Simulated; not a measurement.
**Ge: interstitial Li**

Aim: put interstitial Li into a supercell of Ge (P6_3/mmc host), relax it, and see where its spin, its levels and any extra charge sit.

Computed with an electronic-structure code (DFT PBE, scalar-relativistic, plane waves, PAW, unless a step's input says otherwise).

### 1 Starting point

It takes space group P6_3/mmc (No. 194, hexagonal). Conventional cell: a = 3.998 Å, b = 3.998 Å, c = 6.599 Å, α = 90.00°, β = 90.00°, γ = 120.00°. Around Ge (site symmetry 3m) lie 4 Ge at 2.45 to 2.47 Å.

Coordinates:

```xyz
48
Lattice="-5.9964 3.4620 6.5994 5.9964 -3.4620 6.5994 5.9964 10.3860 -6.5994" Properties=species:S:1:pos:R:3 pbc="T T T"
Ge   -1.9988    1.1540    7.0145
Ge    3.9976   -2.3080    7.0145
Ge    1.9988    1.1540    0.4151
Ge    1.9988    1.1540    7.0145
Ge    0.0000    4.6160    0.4151
Ge    0.0000    4.6160    7.0145
Ge    3.9976    4.6160    7.0145
Ge    3.9976    4.6160    0.4151
Ge    7.9952    4.6160    0.4151
Ge    1.9988    8.0780    0.4151
Ge    5.9964    8.0780    0.4151
Ge    0.0000   11.5400    0.4151
Ge    1.9988   -1.1540    3.7148
Ge    1.9988   -1.1540   10.3142
Ge    0.0000    2.3080    3.7148
Ge    0.0000    2.3080   10.3142
Ge   -1.9988    5.7700    3.7148
Ge    3.9976    2.3080    3.7148
Ge    7.9952    2.3080    3.7148
Ge    1.9988    5.7700    3.7148
Ge    5.9964    5.7700    3.7148
Ge    0.0000    9.2320    3.7148
Ge    3.9976    9.2320    3.7148
Ge    3.9976    9.2320   -2.8846
Ge   -1.9988    1.1540    2.8846
Ge   -1.9988    1.1540    9.4840
Ge    1.9988    1.1540    9.4840
Ge    1.9988    1.1540    2.8846
Ge    5.9964    1.1540    2.8846
Ge    0.0000    4.6160    2.8846
Ge    3.9976    4.6160    2.8846
Ge   -1.9988    8.0780    2.8846
Ge    1.9988    8.0780    2.8846
Ge    7.9952    4.6160    2.8846
Ge    5.9964    8.0780   -3.7148
Ge    5.9964    8.0780    2.8846
Ge   -3.9976    2.3080    6.1843
Ge    1.9988   -1.1540    6.1843
Ge    5.9964   -1.1540    6.1843
Ge    0.0000    2.3080    6.1843
Ge    3.9976    2.3080    6.1843
Ge   -1.9988    5.7700    6.1843
Ge    1.9988    5.7700    6.1843
Ge    1.9988    5.7700   -0.4151
Ge    5.9964    5.7700   -0.4151
Ge    5.9964    5.7700    6.1843
Ge    3.9976    9.2320   -0.4151
Ge    3.9976    9.2320    6.1843
```

The runs take a perfect supercell of 48 atoms; the defect goes to fractional position (0.000, 0.083, 0.667).

### 2 The perfect supercell

input.yaml

```yaml
crystal:
  lattice:
    - [-5.996379, 3.462011, 6.599378]
    - [5.996379, -3.462011, 6.599378]
    - [5.996379, 10.386033, -6.599378]
  atoms:
    - { symbol: Ge, position: [0.698117, 0.364784, 0.0] }
    - { symbol: Ge, position: [0.198117, 0.864784, 0.0] }
    - { symbol: Ge, position: [0.03145, 0.198117, 0.166667] }
    - { symbol: Ge, position: [0.53145, 0.698117, 0.166667] }
    - { symbol: Ge, position: [0.364784, 0.031451, 0.333333] }
    - { symbol: Ge, position: [0.864784, 0.531451, 0.333333] }
    - { symbol: Ge, position: [0.698117, 0.864784, 0.5] }
    - { symbol: Ge, position: [0.198117, 0.364784, 0.5] }
    - { symbol: Ge, position: [0.03145, 0.698117, 0.666667] }
    - { symbol: Ge, position: [0.53145, 0.198117, 0.666667] }
    - { symbol: Ge, position: [0.364784, 0.531451, 0.833333] }
    - { symbol: Ge, position: [0.864784, 0.031451, 0.833333] }
    - { symbol: Ge, position: [0.114784, 0.448117, 0.0] }
    - { symbol: Ge, position: [0.614784, 0.948117, 0.0] }
    - { symbol: Ge, position: [0.448117, 0.28145, 0.166667] }
    - { symbol: Ge, position: [0.948117, 0.78145, 0.166667] }
    - { symbol: Ge, position: [0.781451, 0.114784, 0.333333] }
    - { symbol: Ge, position: [0.281451, 0.614784, 0.333333] }
    - { symbol: Ge, position: [0.114784, 0.948117, 0.5] }
    - { symbol: Ge, position: [0.614784, 0.448117, 0.5] }
    - { symbol: Ge, position: [0.448117, 0.78145, 0.666667] }
    - { symbol: Ge, position: [0.948117, 0.28145, 0.666667] }
    - { symbol: Ge, position: [0.781451, 0.614784, 0.833333] }
    - { symbol: Ge, position: [0.281451, 0.114784, 0.833333] }
    - { symbol: Ge, position: [0.385216, 0.051883, 0.0] }
    - { symbol: Ge, position: [0.885216, 0.551883, 0.0] }
    - { symbol: Ge, position: [0.718549, 0.885216, 0.166667] }
    - { symbol: Ge, position: [0.218549, 0.385216, 0.166667] }
    - { symbol: Ge, position: [0.051883, 0.71855, 0.333333] }
    - { symbol: Ge, position: [0.551883, 0.21855, 0.333333] }
    - { symbol: Ge, position: [0.385216, 0.551883, 0.5] }
    - { symbol: Ge, position: [0.885216, 0.051883, 0.5] }
    - { symbol: Ge, position: [0.718549, 0.385216, 0.666667] }
    - { symbol: Ge, position: [0.218549, 0.885216, 0.666667] }
    - { symbol: Ge, position: [0.051883, 0.21855, 0.833333] }
    - { symbol: Ge, position: [0.551883, 0.71855, 0.833333] }
    - { symbol: Ge, position: [0.801883, 0.135216, 0.0] }
    - { symbol: Ge, position: [0.301883, 0.635216, 0.0] }
    - { symbol: Ge, position: [0.135216, 0.968549, 0.166667] }
    - { symbol: Ge, position: [0.635216, 0.468549, 0.166667] }
    - { symbol: Ge, position: [0.46855, 0.801883, 0.333333] }
    - { symbol: Ge, position: [0.96855, 0.301883, 0.333333] }
    - { symbol: Ge, position: [0.801883, 0.635216, 0.5] }
    - { symbol: Ge, position: [0.301883, 0.135216, 0.5] }
    - { symbol: Ge, position: [0.135216, 0.468549, 0.666667] }
    - { symbol: Ge, position: [0.635216, 0.968549, 0.666667] }
    - { symbol: Ge, position: [0.46855, 0.301883, 0.833333] }
    - { symbol: Ge, position: [0.96855, 0.801883, 0.833333] }
basis:
  ecutwfc: 420
  fft_grid_basis: typed
kpoints:
  mp_grid: { grid: [2, 2, 2] }
hamiltonian:
  xc: pbe
  pseudopotentials: { kind: paw }
scf:
  occupations: { method: gaussian, width: 0.05 }
output:
  forces: true
  stress: false
  eigenvalues: true
  bader: false
  write_density: true
  volumetric_format: npy
```

The run is started by

```console
$ dft run input.yaml --threads 8 --pin off --max-ram 16384MiB --backend cpu --events-out ev --progress --plain --runs-dir out
```

What it wrote, shortened:

```text
Warning: the atoms were moved onto the symmetric positions of the space group found under crystal.symmetry.tolerance 1.0e-5 (fractional; no operation is sought that the atoms, as they stand in a round, miss by more than twice it, and no atom is moved by as much as it), and the run uses [...]
Warning: RAYON_NUM_THREADS=8 ignored (pool sized by the plan → 8); use --threads N
[...]
Pseudopotentials: kind: paw
Pseudopotential: Ge, paw, valence charge 14, recommended cutoff 420 eV (normal), Ge.paw
Functional definition: PBE
[...]
Crystal: 48 atoms, lattice volume = 1096.000 Å³
Basis set: ecut = 420 eV, 21365 PW (Γ), exchange–correlation on 128×128×192 points (8 copies of the dense FFT grid, shifted against one another)
Bands: 404, of which v1, the nominal top of the filled ones, is band 336 counted from 1 (335 counted from 0)
Symmetry: 96 space group operations
[...]
SCF iter   7: F=-206157.830219 eV  HF=-206157.830220 eV  |F-HF|=3.84e-9  |Δ(HF+E_count)|=   1.01e-7  Δρ=5.53e-7  dr2=2.12e-9  ethr=1.42e-11  ⟨swp⟩=3.0  Hψ=5325  notcnv=0
[...]
SCF converged after 7 iterations
Free energy (F): -206157.830219 eV
[...]
E sigma→0 (E₀):  -206157.829174 eV
Entropy (-TS):   -0.002092 eV (-0.044 meV/atom)
Fermi energy:    8.562844 eV
[...]
--- Forces (eV/Å), atoms counted from 1 ---
  atom   1  Ge    -0.01421914     0.00820942     0.03752601
  atom   2  Ge    -0.01421914     0.00820942     0.03752601
  atom   3  Ge    -0.01421914     0.00820942     0.03752601
  atom   4  Ge    -0.01421914     0.00820942     0.03752601
  atom   5  Ge    -0.01421914     0.00820942     0.03752601
  atom   6  Ge    -0.01421914     0.00820942     0.03752601
  atom   7  Ge    -0.01421914     0.00820942     0.03752601
  atom   8  Ge    -0.01421914     0.00820942     0.03752601
[...]
--- Band table (eV; the first three rows and the last of 5) ---
[...]
```

Wall time 10 s (8 threads of Intel Xeon 6975P-C (Granite Rapids), shared host); peak memory 8.9 GiB.

### 3 Relaxing the defect cell

Atoms within 3.2 Å of the site are nudged at random by about 0.03 Å, and the nearest get small starting moments, so that symmetry and spin can break.

input.yaml: that of step 2 with these lines changed.

```diff
@@ -12,3 +12,3 @@
     - { symbol: Ge, position: [0.864784, 0.531451, 0.333333] }
-    - { symbol: Ge, position: [0.698117, 0.864784, 0.5] }
+    - { symbol: Ge, position: [0.6934908271, 0.8593675219, 0.4969275954] }
     - { symbol: Ge, position: [0.198117, 0.364784, 0.5] }
@@ -17,3 +17,3 @@
     - { symbol: Ge, position: [0.364784, 0.531451, 0.833333] }
-    - { symbol: Ge, position: [0.864784, 0.031451, 0.833333] }
+    - { symbol: Ge, position: [0.8696045498, 0.0363307357, 0.8365453813] }
     - { symbol: Ge, position: [0.114784, 0.448117, 0.0] }
@@ -24,8 +24,8 @@
     - { symbol: Ge, position: [0.281451, 0.614784, 0.333333] }
-    - { symbol: Ge, position: [0.114784, 0.948117, 0.5] }
+    - { symbol: Ge, position: [0.1159458083, 0.953121618, 0.4995981443] }
     - { symbol: Ge, position: [0.614784, 0.448117, 0.5] }
     - { symbol: Ge, position: [0.448117, 0.78145, 0.666667] }
-    - { symbol: Ge, position: [0.948117, 0.28145, 0.666667] }
+    - { symbol: Ge, position: [0.9463798364, 0.2766057408, 0.6634543155], spin: 0.5 }
     - { symbol: Ge, position: [0.781451, 0.614784, 0.833333] }
-    - { symbol: Ge, position: [0.281451, 0.114784, 0.833333] }
+    - { symbol: Ge, position: [0.2844157955, 0.1188646168, 0.8365213687] }
     - { symbol: Ge, position: [0.385216, 0.051883, 0.0] }
@@ -37,6 +37,6 @@
     - { symbol: Ge, position: [0.385216, 0.551883, 0.5] }
-    - { symbol: Ge, position: [0.885216, 0.051883, 0.5] }
+    - { symbol: Ge, position: [0.8872040712, 0.0544187751, 0.5030171685], spin: 0.5 }
     - { symbol: Ge, position: [0.718549, 0.385216, 0.666667] }
-    - { symbol: Ge, position: [0.218549, 0.885216, 0.666667] }
-    - { symbol: Ge, position: [0.051883, 0.21855, 0.833333] }
+    - { symbol: Ge, position: [0.2224672674, 0.8854219531, 0.6687064589] }
+    - { symbol: Ge, position: [0.0552895908, 0.2211538605, 0.8330223636], spin: 0.5 }
     - { symbol: Ge, position: [0.551883, 0.71855, 0.833333] }
@@ -54,2 +54,5 @@
     - { symbol: Ge, position: [0.96855, 0.801883, 0.833333] }
+    - { symbol: Li, position: [-0.0065383307, 0.0836057714, 0.6631041904], spin: 0.5 }
+magnetization:
+  spin_polarized: true
 basis:
@@ -67,5 +70,10 @@
   stress: false
-  eigenvalues: true
+  eigenvalues: false
   bader: false
-  write_density: true
+  write_density: false
   volumetric_format: npy
+  populations: true
+relax:
+  adjacent_minimum: "off"
+  max_steps: 30
+  f_tol: 0.05
```

The run is started by

```console
$ dft run input.yaml --threads 8 --pin off --max-ram 16384MiB --backend cpu --events-out ev --progress --plain --runs-dir out
```

What it wrote:

```text
settings of this run that can trade accuracy for cost: output.eigenvalues: false. Do not mix this run's numbers with those of runs without the same settings; the input reference describes each key
Warning: RAYON_NUM_THREADS=8 ignored (pool sized by the plan → 8); use --threads N
Engine: dft, x86_64-unknown-linux-gnu
Pseudopotentials: kind: paw
Pseudopotential: Ge, paw, valence charge 14, recommended cutoff 420 eV (normal), Ge.paw
Pseudopotential: Li, paw, valence charge 3, recommended cutoff 420 eV (normal), Li.paw
Functional definition: PBE
  parameter kappa = 0.804
  parameter beta = 0.06672455060314922
  exchange = pbe_x(kappa = kappa, mu = beta*pi^2/3)
  correlation = pbe_c(beta = beta)
Crystal: 49 atoms, lattice volume = 1096.000 Å³
Basis set: ecut = 420 eV, 21365 PW (Γ), exchange–correlation on 128×128×192 points (8 copies of the dense FFT grid, shifted against one another)
Bands: 407, of which v1, the nominal top of the filled ones, is band 338 counted from 1 (337 counted from 0)
Symmetry: 1 space group operations
Space group: P1 (ITA 1), of the structure as read, at distance tolerance 1.0e-4 Å
Magnetic group: BNS 1.1 (UNI 1), of the structure as read, at distance tolerance 1.0e-4 Å
k-points: 8
Non-local potential: Ge, projectors of the file, l = 0: 2, l = 1: 2, l = 2: 3, l = 3: 1
Non-local potential: Li, projectors of the file, l = 0: 3, l = 1: 2, l = 2: 1
PAW form: soft (Blöchl's): semilocal exchange-correlation on the pseudo side does not see the compensation charge
PAW one-centre angular grid: Ge, 590 points (default); XC on 64 Gauss nodes
PAW one-centre angular grid: Li, 110 points (default); XC on 64 Gauss nodes
Initial density: superposition of atomic densities (chi_scale 0.1, normalization cell, long waves kept (reshape's long-wave potential 0.10 eV rms))
Starting moments: Σ|m| = 2 μB on 4 of 49 sites
Initial wavefunctions: pseudopotential atomic-orbital guess
Functional: x = pbe(κ = 0.804, μ = 0.2195149727645171), c = pbe(β = 0.06672455060314922)
iter 1 solved again at ethr=2.73e-3 eV; its pass at ethr=3.10e-3 eV (dr2=1.84e1 eV) is discarded
SCF iter   1: F=—  HF=-206362.430641 eV  |F-HF|=—  |Δ(HF+E_count)|=         —  Δρ=2.32e-2 (↑2.16e-2 ↓2.32e-2)  dr2=1.87e1  dr2_m=1.93e0  M=0.237 μB ∫|m|=0.314 μB  β_m=0.30  ethr=2.73e-3  ⟨swp⟩=1.3  Hψ=29866  notcnv=0
preconditioner: auto → Kerker (q_TF=auto, 2.517 Å⁻¹)  [metal: Δε(μ)=0.036 eV  Ē_g=22.275 eV  σ=0.050 eV  W_gap=0.37  n_scr=300 (ndim 8)  ℏωp=29.1 eV  f_vac=0.007  D(μ)=8.06/eV (n_scr^D=32)]
spin=Collinear: Kerker preconditioning applied to the charge; magnetization (m = ρ↑ − ρ↓) channel mixes plain (no charge-response kernel on spin).
SCF iter   2: F=—  HF=-206361.658078 eV  |F-HF|=—  |Δ(HF+E_count)|=   7.73e-1  Δρ=1.77e-2 (↑1.64e-2 ↓1.77e-2)  dr2=1.26e1  dr2_m=9.60e-1  M=0.188 μB ∫|m|=0.248 μB  β_m=0.30  ethr=2.73e-3  ⟨swp⟩=1.9  Hψ=6811  notcnv=0
SCF iter   3: F=—  HF=-206359.769691 eV  |F-HF|=—  |Δ(HF+E_count)|=    1.89e0  Δρ=7.96e-3 (↑7.29e-3 ↓7.96e-3)  dr2=9.75e-1  dr2_m=4.79e-1  M=0.122 μB ∫|m|=0.171 μB  β_m=0.30  ethr=1.86e-3  ⟨swp⟩=3.9  Hψ=14919  notcnv=0  defer=3
SCF iter   4: F=—  HF=-206359.775146 eV  |F-HF|=—  |Δ(HF+E_count)|=   5.45e-3  Δρ=5.77e-3 (↑5.38e-3 ↓5.77e-3)  dr2=5.33e-1  dr2_m=2.38e-1  M=0.097 μB ∫|m|=0.138 μB  β_m=0.30  ethr=1.44e-4  ⟨swp⟩=2.1  Hψ=10376  notcnv=0  defer=896
SCF iter   5: F=—  HF=-206359.918109 eV  |F-HF|=—  |Δ(HF+E_count)|=   1.43e-1  Δρ=3.66e-3 (↑3.66e-3 ↓3.54e-3)  dr2=7.86e-2  dr2_m=1.18e-1  M=0.076 μB ∫|m|=0.108 μB  β_m=0.30  ethr=7.90e-5  ⟨swp⟩=2.0  Hψ=11052  notcnv=0  defer=896
SCF iter   6: F=—  HF=-206359.928815 eV  |F-HF|=—  |Δ(HF+E_count)|=   1.07e-2  Δρ=2.61e-3 (↑2.61e-3 ↓2.37e-3)  dr2=2.29e-2  dr2_m=5.90e-2  M=0.062 μB ∫|m|=0.088 μB  β_m=0.30  ethr=1.16e-5  ⟨swp⟩=2.0  Hψ=11025  notcnv=0  defer=896
SCF iter   7: F=—  HF=-206359.944373 eV  |F-HF|=—  |Δ(HF+E_count)|=   1.56e-2  Δρ=1.84e-3 (↑1.84e-3 ↓1.69e-3)  dr2=1.33e-2  dr2_m=2.94e-2  M=0.051 μB ∫|m|=0.073 μB  β_m=0.30  ethr=3.39e-6  ⟨swp⟩=2.0  Hψ=9085  notcnv=0  defer=986
[... 116 lines left out ...]
    - { symbol: Ge, position: [0.45425360230644957, 0.7806137276706999, 0.6666926457578237] }
    - { symbol: Ge, position: [0.9474063493678356, 0.2839427660424419, 0.6667074241627405] }
    - { symbol: Ge, position: [0.7823552369430218, 0.6174391394695536, 0.8330131298468346] }
    - { symbol: Ge, position: [0.2815510026910972, 0.11640499551787992, 0.8333010479597408] }
    - { symbol: Ge, position: [0.38630206127994926, 0.05487280485171528, 0.00024849833164945767] }
    - { symbol: Ge, position: [0.8850847206909862, 0.5560086601924502, 1.732439899683469e-5] }
    - { symbol: Ge, position: [0.7197159896473712, 0.8867913556636176, 0.16572241827102446] }
    - { symbol: Ge, position: [0.22084112965998837, 0.38784468805244554, 0.16770740158487255] }
    - { symbol: Ge, position: [0.052722514070838916, 0.7212531828006542, 0.3330509016915092] }
    - { symbol: Ge, position: [0.5516733321580387, 0.22266200858181545, 0.33336512702241533] }
    - { symbol: Ge, position: [0.3863273206088145, 0.5531908113137702, 0.49850359490917356] }
    - { symbol: Ge, position: [0.8835551927966389, 0.055758185839765995, 0.49628711120338675] }
    - { symbol: Ge, position: [0.7187527715730128, 0.38823489203585815, 0.666698767477776] }
    - { symbol: Ge, position: [0.2254960924094861, 0.8840426609146337, 0.666658915331454] }
    - { symbol: Ge, position: [0.05397211980801214, 0.22608160701726693, 0.8370898401112454] }
    - { symbol: Ge, position: [0.5547053194627298, 0.7216449951694738, 0.8349824752977739] }
    - { symbol: Ge, position: [0.8023804670017165, 0.1421093544900498, 0.004078310280455494] }
    - { symbol: Ge, position: [0.3028452258640818, 0.6388251505397791, 3.106683083523021e-6] }
    - { symbol: Ge, position: [0.1356984072844456, 0.9711750647405998, 0.1664138585898964] }
    - { symbol: Ge, position: [0.6360042593759179, 0.47140191610105725, 0.1669349135809409] }
    - { symbol: Ge, position: [0.4649980510501365, 0.8046179856341917, 0.32927097317498843] }
    - { symbol: Ge, position: [0.9694333508492337, 0.30553442453149976, 0.33324075871766207] }
    - { symbol: Ge, position: [0.8029286268505875, 0.637852715360436, 0.4995860455698298] }
    - { symbol: Ge, position: [0.30220026678537126, 0.13733786490948607, 0.500401861959494] }
    - { symbol: Ge, position: [0.1402468938496389, 0.46593555034933204, 0.6666835863949916] }
    - { symbol: Ge, position: [0.6366310683540833, 0.9725595084792049, 0.6666524191917003] }
    - { symbol: Ge, position: [0.4684983868956826, 0.30367136312315546, 0.8329560596702479] }
    - { symbol: Ge, position: [0.9700642851153667, 0.8049946569189554, 0.8338441336490637] }
    - { symbol: Li, position: [-0.040152830580216514, -0.04022716114398672, 0.6668011564811901] }
--- Löwdin populations: 49 sites ---
  site symbol       q [e]    m [muB]
     0     Ge     13.9824     0.0000
     1     Ge     13.9841     0.0000
     2     Ge     13.9822     0.0000
     3     Ge     13.9823     0.0000
     4     Ge     13.9824     0.0000
     5     Ge     13.9841     0.0000
     6     Ge     14.0669     0.0000
     7     Ge     13.9823     0.0000
     8     Ge     14.0692     0.0000
     9     Ge     13.9837     0.0000
    10     Ge     13.9823     0.0000
    11     Ge     14.0673     0.0000
    12     Ge     13.9689     0.0000
    13     Ge     13.9817     0.0000
    14     Ge     13.9807     0.0000
    15     Ge     13.9807     0.0000
    16     Ge     13.9690     0.0000
    17     Ge     13.9817     0.0000
    18     Ge     14.0078     0.0000
    19     Ge     13.9775     0.0000
    20     Ge     13.9659     0.0000
    21     Ge     14.0067     0.0000
    22     Ge     13.9775     0.0000
    23     Ge     14.0079     0.0000
    24     Ge     13.9836     0.0000
    25     Ge     13.9818     0.0000
    26     Ge     13.9818     0.0000
    27     Ge     13.9819     0.0000
    28     Ge     13.9836     0.0000
    29     Ge     13.9818     0.0000
    30     Ge     13.9819     0.0000
    31     Ge     14.0679     0.0000
    32     Ge     13.9837     0.0000
    33     Ge     14.0679     0.0000
    34     Ge     14.0680    -0.0000
    35     Ge     13.9820     0.0000
    36     Ge     13.9695    -0.0000
    37     Ge     13.9816    -0.0000
    38     Ge     13.9811    -0.0000
    39     Ge     13.9811    -0.0000
    40     Ge     13.9695    -0.0000
    41     Ge     13.9816    -0.0000
    42     Ge     14.0080    -0.0000
    43     Ge     13.9779     0.0000
    44     Ge     13.9665    -0.0000
    45     Ge     14.0080    -0.0000
    46     Ge     13.9779     0.0000
    47     Ge     14.0080    -0.0000
    48     Li      2.2590     0.0000
  spilling = 0.001525 (of n_electrons = 675.000000)
settings of this run that can trade accuracy for cost: output.eigenvalues: false. Do not mix this run's numbers with those of runs without the same settings; the input reference describes each key
```

It took 6.1 min on 8 threads of Intel Xeon 6975P-C (Granite Rapids), shared host; peak memory 12 GiB.

| step | energy from step 1 (eV) | largest force component (eV/Å) |
| --- | --- | --- |
| 1 | 0.000 | 4.161 |
| 2 | -1.231 | 2.356 |
| 3 | -1.898 | 1.044 |
| 4 | -2.147 | 0.560 |
| 5 | -2.275 | 0.392 |
| 6 | -2.353 | 0.260 |
| 7 | -2.398 | 0.110 |
| 8 | -2.407 | 0.041 |

(Part 1 of 3 ends here.)
